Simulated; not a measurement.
**AlBH₆OSSi: inputs that go wrong**

3 inputs were typed for AlBH₆OSSi. Each is run as it stands; the log then has to tell whether the result can be used.

Computed with an electronic-structure code, Gaussian basis. Level: the settings change from run to run.

### 1 The geometry

An earlier PBE0-D4 in a triple-zeta def2 set relaxation fixed the geometry.

11 atoms, charge 0, spin multiplicity 1.

Atoms are counted from 1 here; the program's logs count them from 0.

Bond lengths: B1–Si2 1.935 Å, B1–S3 2.072 Å, B1–H6 1.198 Å, B1–H7 1.196 Å, Si2–S3 2.293 Å, Si2–O4 1.617 Å, Si2–H8 1.483 Å, S3–H9 1.344 Å, O4–Al5 1.692 Å, Al5–H10 1.575 Å, Al5–H11 1.580 Å. Angles: Si2–B1–S3 69.7°, Si2–B1–H6 115.1°, Si2–B1–H7 121.5°, S3–B1–H6 105.1°, S3–B1–H7 110.2°, H6–B1–H7 120.4°, B1–Si2–S3 58.0°, B1–Si2–O4 126.2°, B1–Si2–H8 125.0°, S3–Si2–O4 111.7°, S3–Si2–H8 104.8°, O4–Si2–H8 108.8°, B1–S3–Si2 52.3°, B1–S3–H9 97.4°, Si2–S3–H9 92.3°, Si2–O4–Al5 158.4°, O4–Al5–H10 117.6°, O4–Al5–H11 116.9° and more.

### 2 Input 1

in.yaml

```yaml
crystal:
  periodic: [false, false, false]
  atoms:
    - {symbol: B, position_ang: [-0.189937, 1.170127, 1.650248]}
    - {symbol: Si, position_ang: [-1.070598, 0.280392, 0.175335]}
    - {symbol: S, position_ang: [-0.126986, -0.884903, 1.909989]}
    - {symbol: O, position_ang: [-0.398963, -0.109658, -1.242852]}
    - {symbol: Al, position_ang: [0.780235, -0.651541, -2.329004]}
    - {symbol: H, position_ang: [-0.920179, 1.570677, 2.511233]}
    - {symbol: H, position_ang: [0.917846, 1.607149, 1.543819]}
    - {symbol: H, position_ang: [-2.491655, -0.144069, 0.163631]}
    - {symbol: H, position_ang: [1.000651, -1.112293, 1.214194]}
    - {symbol: H, position_ang: [0.617392, -0.249259, -3.842780]}
    - {symbol: H, position_ang: [1.947492, -1.533723, -1.733313]}
basis:
  gaussian: {orbitals: x2c-TZVPPall}
total_charge: -1
magnetization: {spin_polarized: true, initial_magnetization: 1}
hamiltonian: {xc: {name: CCSD(T)}, dispersion: d3bj}
output: {forces: true}
```

Run with:

```bash
$ dft run in.yaml --threads 4 --pin off --events-out ev --progress --plain --max-ram 10444MiB
```

The log of the run:

```text
Error: YAML parse error: error: line 19 column 19: hamiltonian.xc: no functional is named "CCSD(T)"; the names, which are not case-sensitive, are SVWN5, SPW92, PBE, PBE0, PBEsol, revPBE, revPBE0, RPBE, rPW86-PBE, HSE06, wPBEh, LC-wPBE, HISS, HF, BLYP, B3LYP, B3LYP5, BHLYP, CAM-B3LYP, r2SCAN, r2SCANh, r2SCAN0, r2SCAN50, B97, wB97, wB97X, wB97X-V, B97M-V, wB97M-V, B2PLYP, B2GP-PLYP, PBE0-DH, PBE-QIDH
  --> <input>:19:19
   |
17 | total_charge: -1
18 | magnetization: {spin_polarized: true, initial_magnetization: 1}
19 | hamiltonian: {xc: {name: CCSD(T)}, dispersion: d3bj}
   |                   ^ hamiltonian.xc: no functional is named "CCSD(T)"; the names, which are not case-sensitive, are SVWN5, SPW92, PBE, PBE0, PBEsol, revPBE, revPBE0, RPBE, rPW86-PBE, HSE06, wPBEh, LC-wPBE, HISS, HF, BLYP, B3LYP, B3LYP5, BHLYP, CAM-B3LYP, r2SCAN, r2SCANh, r2SCAN0, r2SCAN50, B97, wB97, wB97X, wB97X-V, B97M-V, wB97M-V, B2PLYP, B2GP-PLYP, PBE0-DH, PBE-QIDH
20 | output: {forces: true}
   |
```

Wall time 0.05 s (4 threads of Arm Neoverse V1, shared host).

Diagnosis: The program refused the input. The method's name isn't one that the program takes here. It also asks for charge -1 and multiplicity 2, another species or state than the molecule above. Fix: set xc to hf, put the coupled-cluster method under correlation, and drop any dispersion key, and set charge and spin to those of the species named.

### 3 Input 2

in.yaml

```yaml
crystal:
  periodic: [false, false, false]
  atoms:
    - {symbol: B, position_ang: [-0.417861, 2.574279, 3.630547]}
    - {symbol: Si, position_ang: [-2.355315, 0.616862, 0.385737]}
    - {symbol: S, position_ang: [-0.279370, -1.946786, 4.201976]}
    - {symbol: O, position_ang: [-0.877719, -0.241248, -2.734275]}
    - {symbol: Al, position_ang: [1.716518, -1.433390, -5.123809]}
    - {symbol: H, position_ang: [-2.024394, 3.455489, 5.524713]}
    - {symbol: H, position_ang: [2.019262, 3.535728, 3.396401]}
    - {symbol: H, position_ang: [-5.481640, -0.316951, 0.359989]}
    - {symbol: H, position_ang: [2.201432, -2.447044, 2.671227]}
    - {symbol: H, position_ang: [1.358262, -0.548370, -8.454116]}
    - {symbol: H, position_ang: [4.284483, -3.374191, -3.813289]}
basis:
  gaussian: {orbitals: x2c-TZVPPall, point_charges: [{charge: 1.00, position_ang: [5.802, -0.373, -0.166]}]}
magnetization: {spin_polarized: true, initial_magnetization: 0}
hamiltonian: {xc: {name: B97M-V}}
```

Launched as before.

The log of the run:

```text
Functional definition: B97M-V
  name "B97M-V"
  cite "Mardirossian & Head-Gordon, J. Chem. Phys. 142, 074111 (2015) doi:10.1063/1.4907719"
  cite "Becke, J. Chem. Phys. 107, 8554 (1997) doi:10.1063/1.475007"
  cite "Vydrov & Van Voorhis, J. Chem. Phys. 133, 244103 (2010) doi:10.1063/1.3521275"
  # Of w^i u^j: cxij and so on, Table III.
  parameter cx00 = 1.000
  parameter cx01 = 1.308
  parameter cx02 = 1.901
  parameter cx10 = 0.416
  parameter cx11 = 3.070
  parameter css00 = 1.000
  parameter css02 = -1.855
  parameter css10 = -5.668
  parameter css32 = -20.497
  parameter css42 = -20.364
  parameter cos00 = 1.000
  parameter cos01 = 1.573
  parameter cos03 = -6.298
  parameter cos10 = 2.535
  parameter cos32 = -6.427
  parameter b = 6.0
  parameter c = 0.01
  gx(w, u) = cx00 + cx01*u + cx02*u^2 + (cx10 + cx11*u)*w
  gss(w, u) = css00 + css02*u^2 + css10*w + (css32*w^3 + css42*w^4)*u^2
  gos(w, u) = cos00 + cos01*u + cos03*u^3 + cos10*w + cos32*w^3*u^2
  exchange = spin_sum(e_x_unif_s*gx(b97_w, b97_u_x))
  correlation = spin_sum(e_c_pw_mod_same_spin*gss(b97_w, b97_u_same))
      + integral(e_c_pw_mod_opposite_spin*gos(b97_w_opposite, b97_u_opposite)) + vv10(b, c)
1536 factors; their error is unknown
mean field evaluation 1: about -28065.5531 eV, gradient 7.6e1 eV
mean field evaluation 2: about -27235.1517 eV, gradient 1.5e2 eV
mean field evaluation 4: about -27720.8201 eV, gradient 1.2e2 eV
mean field evaluation 8: about -28144.7324 eV, gradient 1.4e1 eV
mean field evaluation 16: about -28151.3817 eV, gradient 3.8e0 eV
mean field evaluation 32: about -28153.5847 eV, gradient 3.3e-2 eV
mean field evaluation 64: about -28115.3219 eV, gradient 6.6e1 eV
Error: SIGTERM received: run cancelled behind 92 evaluations of the mean field
```

It took 91 s on 4 threads of Arm Neoverse V1, shared host.

**Diagnosis.** Time ran out. The geometry is stretched to more than twice its size. The shortest distance is 2.63 Å (B1–H7), against 1.20 Å in the relaxed molecule. To mend it, use the relaxed coordinates, and remove the point charge.

### 4 Input 3

in.yaml

```yaml
crystal:
  periodic: [false, false, false]
  atoms:
    - {symbol: B, position_ang: [-0.323125, 2.177439, 3.112832]}
    - {symbol: Si, position_ang: [-1.974241, 0.614211, 0.255253]}
    - {symbol: S, position_ang: [-0.264507, -1.721002, 3.519015]}
    - {symbol: O, position_ang: [-0.728369, -0.184393, -2.432571]}
    - {symbol: Al, position_ang: [1.494667, -1.188754, -4.363229]}
    - {symbol: H, position_ang: [-1.708697, 2.879474, 4.741009]}
    - {symbol: H, position_ang: [1.752108, 2.946210, 2.821964]}
    - {symbol: H, position_ang: [-4.691361, -0.311364, 0.298566]}
    - {symbol: H, position_ang: [1.895060, -2.039234, 2.364976]}
    - {symbol: H, position_ang: [1.100654, -0.515095, -7.285556]}
    - {symbol: H, position_ang: [3.622867, -2.920695, -3.295011]}
basis:
  gaussian: {orbitals: STO-3G}
hamiltonian: {xc: {name: r2SCANh}, dispersion: d3bj, pseudopotentials: {relativity: scalar}}
output: {forces: true}
```

Same command.

The log of the run:

```text
Warning: the engine holds no damping parameters fitted to this dispersion correction and functional, so the run takes those fitted to r2scanh beside the three-body term, which d3bj leaves out (hamiltonian.dispersion, under Limitations)
Functional definition: r2SCANh
  name "r2SCANh"
  cite "Bursch, Neugebauer, Ehlert & Grimme, J. Chem. Phys. 156, 134105 (2022) doi:10.1063/5.0086040"
  cite "Furness, Kaplan, Ning, Perdew & Sun, J. Phys. Chem. Lett. 11, 8208 (2020) doi:10.1021/acs.jpclett.0c02405"
  cite "Furness, Kaplan, Ning, Perdew & Sun, J. Phys. Chem. Lett. 11, 9248 (2020) doi:10.1021/acs.jpclett.0c03077"
  parent r2scan
  parameter a = 0.1
  parameter k0 = 0.174
  parameter k1 = 0.065
  parameter a1 = 4.9479
  exchange = (1 - a)*r2scan_x(k0 = k0, k1 = k1, a1 = a1) + a*exact_x
  correlation = r2scan_c
475 factors; integrals over basis functions are off by at most 3.5e-5 eV
mean field evaluation 1: about -27752.1733 eV, gradient 5.8e1 eV
mean field evaluation 2: about -27191.1948 eV, gradient 1.1e2 eV
mean field evaluation 4: about -27462.6439 eV, gradient 1.8e2 eV
mean field evaluation 8: about -27795.2930 eV, gradient 1.9e1 eV
mean field evaluation 16: about -27797.4225 eV, gradient 8.5e-2 eV
mean field evaluation 32: about -27797.4237 eV, gradient 2.9e-6 eV
mean field evaluation 64: about -27796.5811 eV, gradient 1.1e1 eV
mean field evaluation 96: about -27797.2224 eV, gradient 1.4e0 eV
mean field evaluation 128: about -27796.3794 eV, gradient 8.2e0 eV
mean field evaluation 160: about -27796.0473 eV, gradient 1.4e1 eV
mean field -27797.42368601 eV, -1021.5364786905 hartree, gradient 2.9e-6 eV, S^2 0.000000; 10 other end points of the search recorded, 0 dependent functions left out
the calculation of the forces begins
reference -27797.42369955 eV, -1021.5364791879 hartree; 31, 31 occupied and 12, 12 virtual orbitals, 475 factors
Total energy: -27797.50974497 eV, -1021.5396412989 hartree
Relativity: scalar
Atom 0 at    -0.323125     2.177439     3.112832 Å, force     0.814103     1.391093     1.500829 eV/Å
Atom 1 at    -1.974241     0.614211     0.255253 Å, force    -1.023229    -1.290911    -1.275102 eV/Å
Atom 2 at    -0.264507    -1.721002     3.519015 Å, force     3.231474     0.060530    -2.052334 eV/Å
Atom 3 at    -0.728369    -0.184393    -2.432571 Å, force    -0.247306     0.198988     1.212397 eV/Å
Atom 4 at     1.494667    -1.188754    -4.363229 Å, force     0.144336    -0.235918     0.031133 eV/Å
Atom 5 at    -1.708697     2.879474     4.741009 Å, force     2.143682    -0.988003    -2.460191 eV/Å
Atom 6 at     1.752108     2.946210     2.821964 Å, force    -3.263847    -1.133824     0.486955 eV/Å
Atom 7 at    -4.691361    -0.311364     0.298566 Å, force     2.571949     0.843292    -0.080385 eV/Å
Atom 8 at     1.895060    -2.039234     2.364976 Å, force    -3.361793     0.508477     1.779335 eV/Å
Atom 9 at     1.100654    -0.515095    -7.285556 Å, force     0.170197    -0.313132     1.434300 eV/Å
Atom 10 at     3.622867    -2.920695    -3.295011 Å, force    -1.179567     0.959407    -0.576936 eV/Å
Dipole moment:    -0.040926     0.185044    -1.055228 e Å
```

It took 8.5 s on 4 threads of Arm Neoverse V1, shared host.

What is wrong: It ended without an error, which proves nothing about the input. The coordinates are in bohr but typed as ångström. The shortest distance is 2.23 Å (B1–H7), against 1.20 Å in the relaxed molecule. Its energy is no property of the relaxed molecule. To mend it, take the coordinates from the file in ångström.

### 5 How the tries ended

| input | level | ended | cause | time |
| --- | --- | --- | --- | --- |
| 1 | CCSD(T)/x2c-TZVPPall | refused | the method's name isn't one that the program takes here | 0.05 s |
| 2 | B97M-V/x2c-TZVPPall | timeout | the geometry is stretched to more than twice its size | 91 s |
| 3 | r2SCANh/STO-3G | converged | the coordinates are in bohr but typed as ångström | 8.5 s |

In words: 1 refused, 1 timeout, 1 converged. A refusal costs next to no computing time. The dangerous case is the input that converges on a wrong geometry, charge, spin, basis or grid: often only a look at the input shows it.
